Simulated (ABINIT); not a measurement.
# HfTaNO3 (Pmm2) in ABINIT: reference runs

Reference runs on HfTaNO3: the cell as given and a disturbed copy.

Program: ABINIT 10.8.3 (patched build). These are calculated values, not measurements. Logs are shortened: lines on timing, memory, paths and dates and some standing lists are left out, and cuts for length are marked. The log counts tension as positive stress, the text compression.

### Step 1. The crystal as given

The structure is orthorhombic, space group Pmm2 (No. 25). The conventional cell has a = 3.523 Å, b = 3.590 Å, c = 5.294 Å, α = 90.00°, β = 90.00°, γ = 90.00°. Ta (site symmetry mm2) has 2 N at 2.00 Å and 2 O at 2.02 Å as nearest neighbours. Hf (site symmetry mm2) is surrounded by 4 O at 2.03 to 2.06 Å. Around O (site symmetry mm2) lie 2 Hf at 2.03 Å. Around O (site symmetry mm2) lie 2 Hf at 2.06 Å. O (site symmetry mm2) is surrounded by 2 Ta at 2.02 Å. N (site symmetry mm2) has 2 Ta at 2.00 Å as nearest neighbours.

The cell comes from a database or a generator and needn't be the stable form of this composition.

### Step 2. Single point, PBE

The input, run.abi:

```
pp_dirpath "./"
pseudos "Ta.GGA_PBE-JTH.xml, Hf.GGA_PBE-JTH.xml, O.GGA_PBE-JTH.xml, N.GGA_PBE-JTH.xml"

acell 6.6583649624 6.78334011 10.004684425
rprim
     1.0000000000     0.0000000000     0.0000000000
     0.0000000000     1.0000000000     0.0000000000
     0.0000000000     0.0000000000     1.0000000000
ntypat 4
znucl 73 72 8 7
natom 6
typat 1 2 3 3 3 4
xcart
     3.3291824812     3.3916700550     7.6102833110
     0.0000000000     0.0000000000     2.3817852070
     0.0000000000     3.3916700550     0.5923873695
     3.3291824812     0.0000000000     4.3856734739
     0.0000000000     3.3916700550     5.7487917175
     3.3291824812     0.0000000000     9.2951321962
chkprim 0
chksymtnons 0
tolsym 1.0e-6

ecut 26.0
pawecutdg 48.0
pawxcdev 0

kptopt 1
ngkpt 8 8 5
nshiftk 1
shiftk 0.0 0.0 0.0

ixc 11

nband 29
occopt 3
tsmear 0.00183747

nstep 100
tolvrs 1.0e-9

iomode 3
prtwf 0
prteig 0
prtebands 0
enunit 1
prtden 1
prtvha 1
prtvclmb 1
prtpot 1
```

Potentials or basis: JTH PAW PBE v2.0.

Started as:

```sh
$ abinit run.abi > log 2>&1
```

run.abo:

```text
.Version 10.8.3 of ABINIT
 Symmetries : space group Pm m 2 (# 25); Bravais oP (primitive ortho.)
================================================================================
 Values of the parameters that define the memory need of the present run
     intxc =       0    ionmov =       0      iscf =      17    lmnmax =      18
     lnmax =       6     mgfft =      48  mpssoang =       3    mqgrid =    3121
     natom =       6  nloc_mem =       2    nspden =       1   nspinor =       1
    nsppol =       1      nsym =       4    n1xccc =       1    ntypat =       4
    occopt =       3   xclevel =       2
       mpw =        2886          nfft =       49152          nkpt =          75
 PAW method is used; the additional fine FFT grid is defined by:
   mgfftf=        64    nfftf =    129600
================================================================================
================================================================================

--------------------------------------------------------------------------------
------------- Echo of variables that govern the present computation ------------
--------------------------------------------------------------------------------
 -outvars: echo values of preprocessed input variables --------
            acell      6.6583649624E+00  6.7833401100E+00  1.0004684425E+01 Bohr
              amu      1.80947900E+02  1.78490000E+02  1.59994000E+01
                       1.40067400E+01
          chkprim           0
      chksymtnons           0
             ecut      2.60000000E+01 Hartree
           enunit           1
                       outvar_i_n : Printing only first  50 k-points.
              ixc          11
                       outvar_i_n : Printing only first  50 k-points.
         kptrlatt        8    0    0      0    8    0      0    0    5
          kptrlen      5.00234221E+01
            natom           6
            nband          29
            ngfft          32      32      48
          ngfftdg          45      45      64
             nkpt          75
            nstep         100
             nsym           4
           ntypat           4
                       prtocc : prtvol=0, do not print more k-points.
           occopt           3
        pawecutdg      4.80000000E+01 Hartree
         pawxcdev           0
        prtebands           0
           prteig           0
           prtpot           1
         prtvclmb           1
           prtvha           1
            prtwf           0
          spgroup          25
           tolsym      1.00000000E-06
           tolvrs      1.00000000E-09
           tsmear      1.83747000E-03 Hartree
            typat      1  2  3  3  3  4
           useylm           1
[... 216 lines left out ...]
    2     -0.00000000000000    -0.00000000000000    -0.04281377689195
    3     -0.00000000000000    -0.00000000000000    -0.06243792598468
    4     -0.00000000000000    -0.00000000000000     0.02416002242914
    5     -0.00000000000000    -0.00000000000000     0.06850577764749
    6     -0.00000000000000    -0.00000000000000    -0.00226369525269
 frms,max,avg= 2.4982102E-02 6.8505778E-02   0.000E+00  0.000E+00 -2.348E-03 e/A
 length scales=  6.658364962400  6.783340110000 10.004684425000 bohr
              =  3.523454997587  3.589588997581  5.294250996395 angstroms
 Fermi (or HOMO) energy (eV) =   2.71187   Average Vxc (eV)= -11.79054
 Eigenvalues (   eV  ) for nkpt=  75  k points:
 kpt#   1, nband= 29, wtk=  0.00313, kpt=  0.0000  0.0000  0.0000 (reduced coord)
 -67.00418  -59.83839  -33.54851  -33.44161  -33.18408  -28.62140  -28.52777  -28.37968
 -17.60900  -16.09717  -15.73187  -11.29401   -4.93710   -4.39711   -4.00397   -3.98440
  -2.28105   -2.10193   -1.44920   -1.03652   -0.35423    0.23971    0.77987    1.58178
   3.66481    4.47465    6.05355    6.38155    6.69317
 prteigrs : prtvol=0 or 1, do not print more k-points.

--- !EnergyTerms
iteration_state     : {dtset: 1, }
comment             : Components of total free energy in Hartree
kinetic             :  3.98969165648079E+01
hartree             :  2.84873172394896E+01
xc                  : -2.88115262264264E+01
Ewald energy        : -1.35911579590456E+02
psp_core            :  1.98223042968306E+01
local_psp           : -6.00214309423513E+01
PAW spherical_terms : -3.12791971984440E+01
internal            : -1.67817195856550E+02
'-kT*entropy'       : -9.67132813354227E-12
total_energy        : -1.67817195856559E+02
total_energy_eV     : -4.56653853517028E+03
...

--- !EnergyTermsDC
iteration_state     : {dtset: 1, }
comment             : '"Double-counting" decomposition of free energy'
band_energy         : -2.90742705319257E+01
Ewald energy        : -1.35911579590456E+02
psp_core            :  1.98223042968306E+01
xc_dc               : -3.45771182911291E+01
PAW spherical_terms :  1.19234692566967E+01
internal            : -1.67817194859983E+02
'-kT*entropy'       : -9.67132813354227E-12
total_energy_dc     : -1.67817194859993E+02
total_energy_dc_eV  : -4.56653850805233E+03
...

--- !EnergyTermsWithPAWCore
iteration_state     : {dtset: 1, }
comment             : 'Components of total free energy, including PAW core contributions'
Total energy        : -3.09642806969664E+04
Total energy DC     : -3.09642806959699E+04
Total energy (eV)   : -8.42581001874127E+05
Total energy DC (eV): -8.42581001847009E+05
...

 Cartesian components of stress tensor (hartree/bohr^3)
  sigma(1 1)=  4.80203045E-05  sigma(3 2)=  0.00000000E+00
  sigma(2 2)=  3.18510406E-05  sigma(3 1)=  0.00000000E+00
  sigma(3 3)=  3.30331261E-05  sigma(2 1)=  0.00000000E+00

-Cartesian components of stress tensor (GPa)         [Pressure= -1.1073E+00 GPa]
- sigma(1 1)=  1.41280614E+00  sigma(3 2)=  0.00000000E+00
- sigma(2 2)=  9.37089966E-01  sigma(3 1)=  0.00000000E+00
- sigma(3 3)=  9.71868122E-01  sigma(2 1)=  0.00000000E+00

== END DATASET(S) ==============================================================
================================================================================

 -outvars: echo values of variables after computation  --------
            acell      6.6583649624E+00  6.7833401100E+00  1.0004684425E+01 Bohr
           etotal     -1.6781719486E+02
            fcart     -0.0000000000E+00 -0.0000000000E+00  2.8877870477E-04
                      -0.0000000000E+00 -0.0000000000E+00 -8.3259540046E-04
                      -0.0000000000E+00 -0.0000000000E+00 -1.2142243400E-03
                      -0.0000000000E+00 -0.0000000000E+00  4.6983763194E-04
                      -0.0000000000E+00 -0.0000000000E+00  1.3322252675E-03
                      -0.0000000000E+00 -0.0000000000E+00 -4.4021863808E-05
           strten      4.8020304537E-05  3.1851040563E-05  3.3033126053E-05
                       0.0000000000E+00  0.0000000000E+00  0.0000000000E+00
           xangst      1.7617274988E+00  1.7947944988E+00  4.0271884940E+00
                       0.0000000000E+00  0.0000000000E+00  1.2603864520E+00
                       0.0000000000E+00  1.7947944988E+00  3.1347789575E-01
                       1.7617274988E+00  0.0000000000E+00  2.3207984553E+00
                       0.0000000000E+00  1.7947944988E+00  3.0421295651E+00
                       1.7617274988E+00  0.0000000000E+00  4.9187721272E+00
             xred      5.0000000000E-01  5.0000000000E-01  7.6067200001E-01
                       0.0000000000E+00  0.0000000000E+00  2.3806700000E-01
                       0.0000000000E+00  5.0000000000E-01  5.9211000001E-02
                       5.0000000000E-01  0.0000000000E+00  4.3836200000E-01
                       0.0000000000E+00  5.0000000000E-01  5.7461000001E-01
                       5.0000000000E-01  0.0000000000E+00  9.2907800000E-01
 Calculation completed.
```

Wall time 6.4 min (1 thread of Arm Neoverse V1, shared host); peak memory 0.31 GiB.

What came out:

| Item | Value |
| --- | --- |
| Free energy | -4566.5385 eV |
| Pressure | -1.1 GPa |
| Largest force | 0.069 eV/Å |
| Band gap on the k mesh | 1.90 eV, indirect (least direct gap 2.02 eV) |

Forces on the atoms (eV/Å):
```
Ta   0.000  0.000  0.015
Hf   0.000  0.000 -0.043
O    0.000  0.000 -0.062
O    0.000  0.000  0.024
O    0.000  0.000  0.069
N    0.000  0.000 -0.002
```

Levels at points of the mesh, in eV from the valence-band top:
```
           k point  band 22  band 23  band 24  band 25  band 26  band 27
(0.00, 0.00, 0.00)    -1.52    -0.98    -0.18     1.90     2.71     4.29
(0.50, 0.00, 0.00)    -2.42    -1.13    -0.86     2.15     3.16     3.74
(0.00, 0.50, 0.00)    -2.45    -1.87     0.00     2.02     3.52     4.06
(0.50, 0.50, 0.00)    -1.92    -1.54    -0.82     2.55     3.89     4.00
```

Caveat: spin-orbit coupling is left out, which moves the levels of the heavy elements; an odd mesh through Γ misses points on the zone boundary, where band edges often lie; the atomic spheres overlap.

(Part 1 of 2 ends here.)
